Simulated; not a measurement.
# Pd: response to strain

Pd is deformed so: zz strain of -2 %. What stress and forces result, by LAPW, PAW and all-electron datasets made for the crystal?

Method: DFT LDA, scalar-relativistic.

## 1. Starting point

Symmetry: Fm-3m, No. 225, cubic system. Conventional cell: a = 3.890 Å, b = 3.890 Å, c = 3.890 Å, α = 90.00°, β = 90.00°, γ = 90.00°. Pd (site symmetry m-3m) has 12 Pd at 2.75 Å as nearest neighbours.

As a file:

```
CELL_PARAMETERS angstrom
0.00000 1.94490 1.94490
1.94490 0.00000 1.94490
1.94490 1.94490 0.00000
ATOMIC_POSITIONS crystal
Pd 0.00000 0.00000 0.00000
```

## 2. After the deformation

Space group Fm-3m before, I4/mmm after.

## 3. Full-potential LAPW

Input file input.yaml:

```yaml
crystal:
  lattice:
    - [0.0, 1.9449, 1.906002]
    - [1.9449, 0.0, 1.906002]
    - [1.9449, 1.9449, 0.0]
  atoms:
    - { symbol: Pd, position: [0.0, 0.0, 0.0] }
kpoints:
  mp_grid: { grid: [18, 18, 18] }
  band_path:
    path:
      - [0.0, 0.0, 0.0]
      - [0.0, 0.5, 0.5]
      - [0.25, 0.75, 0.5]
      - [0.0, 0.5, 0.0]
      - [0.0, 0.0, 0.0]
      - [0.5, 0.5, 0.0]
      - [0.3801541025, 0.6198458975, 0.0]
      - [-0.3801541025, 0.3801541025, 0.0]
      - [0.0, 0.0, 0.0]
    npoints: 5
scf:
  occupations: { method: fermi_dirac, width: 0.05 }
hamiltonian:
  xc: lda
  pseudopotentials: { kind: all_electron, lapw: { basis_error: 0.00025 } }
output:
  forces: true
  stress: true
  eigenvalues: true
```

Started as:

```
> dft run input.yaml --threads 1 --pin off --max-ram 3072MiB --backend cpu --events-out ev --progress --plain --runs-dir out
```

Standard output (excerpt; [...] marks lines left out):

```text
LAPW: plane waves up to 9.063 Å⁻¹, error target 2.5e-4 eV per atom; small_component_spin mean_spin; Pd in spheres of 1.362 Å, 28 of its electrons in bands, Dirac shells []
[...]
Pseudopotentials: kind: all_electron
Pseudopotential: Pd, LAPW, valence charge 28, Koelling and Harmon's equation, gaussian nucleus
Functional definition: SPW92
[...]
Crystal: 1 atoms, lattice volume = 14.419 Å³
Basis set: ecut = 312.96388343043003 eV, 169 PW (Γ), exchange–correlation at level 2
Bands: 18, of which v1, the nominal top of the filled ones, is band 14 counted from 1 (13 counted from 0)
Symmetry: 16 space group operations
Space group: I4/mmm (ITA 139), of the structure as read, at distance tolerance 2.4e-5 Å
k-points: 480 of 5832
[...]
SCF iter   1: F=—  HF=-137179.669421 eV  |F-HF|=—  |Δ(HF+E_count)|=         —  Δρ=5.47e-2  dr2=2.37e-1  ethr=8.45e-4  ⟨swp⟩=2.6  Hψ=55129  notcnv=0
[...]
the basis was enlarged: its passes take 693.4 KiB over the memory plan, 1 of 1 planned eigensolver slots
[...]
SCF iter   6: F=-137178.565143 eV  HF=-137178.565143 eV  |F-HF|=3.64e-8  |Δ(HF+E_count)|=   2.01e-7  Δρ=8.44e-6  dr2=7.16e-9  ethr=2.19e-9  ⟨swp⟩=2.5  Hψ=24631  notcnv=0
[...]
NSCF: frozen V_eff on 41 k-points
SCF converged after 6 iterations
Free energy (F): -137178.565143 eV
[...]
E sigma→0 (E₀):  -137178.556398 eV
Entropy (-TS):   -0.017490 eV (-17.490 meV/atom)
Fermi energy:    21.813643 eV
[...]
--- Forces (eV/Å), atoms counted from 1 ---
  atom   1  Pd     0.00000000     0.00000000     0.00000000
[...]
--- Stress (GPa, compression-positive) ---
       -4.504294       0.000000       0.000000
        0.000000      -4.504294       0.000000
        0.000000       0.000000      -3.290499
  P = ⅓ Tr σ = -4.0997 GPa (-40.997 kbar)
--- Band table (eV; the first three rows and the last of 480) ---
  k-point 0: bands = ["-302.8115", "-302.8115", "-302.8033", "-302.7855", "-302.7833", "-62.2255", "-27.7751", "-27.7704", "-27.7704", "14.3538", "18.7638", "18.7638", "18.9592", "20.4292", "20.6366", "38.7865", "43.3879", "43.3879"]
[...]
```

Run time: 80 s. Hardware: 1 thread of Arm Neoverse N1, shared host; peak memory 0.7 GiB.

Read from it: pressure -4.10 GPa; no gap.

## 4. PAW with frozen cores

Input file input.yaml:

```yaml
crystal:
  lattice:
    - [0.0, 1.9449, 1.906002]
    - [1.9449, 0.0, 1.906002]
    - [1.9449, 1.9449, 0.0]
  atoms:
    - { symbol: Pd, position: [0.0, 0.0, 0.0] }
kpoints:
  mp_grid: { grid: [18, 18, 18] }
scf:
  occupations: { method: fermi_dirac, width: 0.05 }
hamiltonian:
  xc: lda
  pseudopotentials: { kind: paw }
output:
  forces: true
  stress: true
  eigenvalues: true
  efg: { contact_densities: true }
```

Started as:

```
> dft run input.yaml --threads 1 --pin off --max-ram 3072MiB --backend cpu --events-out ev --progress --plain --runs-dir out
```

Standard output (excerpt; [...] marks lines left out):

```text
Pd: output.efg is read without spin–orbit coupling, which moves field gradients at and beside such atoms by some per cent and up to a factor of two; PAW files take it under magnetization.noncollinear and magnetization.spin_orbit
[...]
Pseudopotentials: kind: paw
Pseudopotential: Pd, paw, valence charge 18, recommended cutoff 420 eV (normal)
[... 1 set-up line as earlier in the session ...]
[...]
Crystal: 1 atoms, lattice volume = 14.419 Å³
Basis set: ecut = 420 eV, 283 PW (Γ)
Bands: 13, of which v1, the nominal top of the filled ones, is band 9 counted from 1 (8 counted from 0)
[... 2 set-up lines as earlier in the session ...]
k-points: 480 of 5832
[...]
SCF iter   1: F=—  HF=-6844.596206 eV  |F-HF|=—  |Δ(HF+E_count)|=         —  Δρ=1.20e-2  dr2=1.54e-2  ethr=1.77e-3  ⟨swp⟩=5.7  Hψ=36359  notcnv=0
[...]
SCF converged after 6 iterations
Free energy (F): -6844.591965 eV
[...]
E sigma→0 (E₀):  -6844.583208 eV
Entropy (-TS):   -0.017512 eV (-17.512 meV/atom)
Fermi energy:    20.082430 eV
[...]
--- Forces (eV/Å), atoms counted from 1 ---
  atom   1  Pd    -0.00000000     0.00000000    -0.00000000
[...]
--- Stress (GPa, compression-positive) ---
       -4.484095       0.000000       0.000000
        0.000000      -4.484095       0.000000
        0.000000       0.000000      -3.272163
  P = ⅓ Tr σ = -4.0801 GPa (-40.801 kbar)
--- PAW observables at the nuclei: V_zz in 10²¹ V/m², potentials from the cell's mean, atoms counted from 1 ---
  atom   1  Pd V_zz =    +0.317136   η = 0.0000   by run symmetry: allowed
            electrostatic potential = -7256.211084 V   contact ρ = 862102.554838 e/Å³
--- Band table (eV; the first three rows and the last of 480) ---
  k-point 0: bands = ["-63.9862", "-29.5234", "-29.5182", "-29.5182", "12.6284", "17.0367", "17.0367", "17.2320", "18.7001", "18.9070", "37.0737", "41.6689", "41.6689"]
[...]
```

Run time: 9 s. Hardware: 1 thread of Arm Neoverse N1, shared host; peak memory 0.38 GiB.

This run gives: pressure -4.08 GPa; no gap; Vzz Pd 0.32 (η = 0.00) (10²¹ V/m²).

## 5. Datasets made for this crystal

Edit input.yaml of step 4 so:

```diff
@@ -13,3 +13,3 @@
   xc: lda
-  pseudopotentials: { kind: paw }
+  pseudopotentials: { kind: all_electron, datasets: crystal }
 output:
```

Started as:

```
> dft run input.yaml --threads 1 --pin off --max-ram 3072MiB --backend cpu --events-out ev --progress --plain --runs-dir out
```

Standard output (excerpt; [...] marks lines left out):

```text
[...]
Pd: output.efg is read without spin–orbit coupling, which moves field gradients at and beside such atoms by some per cent and up to a factor of two; PAW files take it under magnetization.noncollinear and magnetization.spin_orbit
[...]
[... 1 set-up line as earlier in the session ...]
Pseudopotential: Pd, paw, valence charge 18, recommended cutoff 280 eV (normal), Koelling and Harmon's equation, gaussian nucleus
[... 1 set-up line as earlier in the session ...]
[...]
Crystal: 1 atoms, lattice volume = 14.419 Å³
Basis set: ecut = 280 eV, 169 PW (Γ)
Bands: 9, of which v1, the nominal top of the filled ones, is band 5 counted from 1 (4 counted from 0)
[... 2 set-up lines as earlier in the session ...]
k-points: 480 of 5832
[...]
Fermi energy:    21.813825 eV
[...]
  The terms above E_closure are by the made datasets' own strengths, without shells solved beside the bands.
--- Forces (eV/Å), atoms counted from 1 ---
  atom   1  Pd    -0.00000000     0.00000000    -0.00000000
[...]
--- Stress (GPa, compression-positive) ---
       -4.504625       0.000000       0.000000
        0.000000      -4.504625       0.000000
        0.000000       0.000000      -3.290884
  P = ⅓ Tr σ = -4.1000 GPa (-41.000 kbar)
  It holds what live shells' own plane waves past their cutoff add
--- PAW observables at the nuclei: V_zz in 10²¹ V/m², potentials from the cell's mean, atoms counted from 1 ---
  atom   1  Pd V_zz =    +0.327376   η = 0.0000   by run symmetry: allowed
            electrostatic potential = -7252.154219 V   contact ρ = 862093.147828 e/Å³
--- Band table (eV; the first three rows and the last of 480) ---
  k-point 0: bands = ["14.3538", "18.7640", "18.7640", "18.9594", "20.4293", "20.6367", "38.7866"]
[...]
```

Wall time 30 s (1 thread of Arm Neoverse N1, shared host); peak memory 0.54 GiB.

This run gives: pressure -4.10 GPa; no gap; Vzz Pd 0.33 (η = 0.00) (10²¹ V/m²).

## 6. Side by side

Stress (GPa, compression positive):

| method | xx | yy | zz | yz | xz | xy |
| --- | --- | --- | --- | --- | --- | --- |
| LAPW | -4.50 | -4.50 | -3.29 | 0.00 | 0.00 | 0.00 |
| PAW | -4.48 | -4.48 | -3.27 | 0.00 | 0.00 | 0.00 |
| crystal datasets | -4.50 | -4.50 | -3.29 | 0.00 | 0.00 | 0.00 |

```
          method  pressure (GPa)  Vzz Pd (10²¹ V/m²)  SCF cycles, all passes
            LAPW           -4.10                   –                       6
             PAW           -4.08                0.32                       6
crystal datasets           -4.10                0.33                       8
```

## 7. Results

| quantity | value |
| --- | --- |
| pressure | LAPW -4.10, PAW -4.08, crystal datasets -4.10 GPa |
| largest shear or deviatoric stress (LAPW) | 0.81 GPa |

In words: The largest part of the stress beyond the pressure is 0.81 GPa in size, in the zz component. No run of the undeformed cell stands beside it, so the pressure holds what the given cell had before the change. PAW: stress within 0.02 GPa of LAPW. Crystal datasets: stress within 0.01 GPa of LAPW.
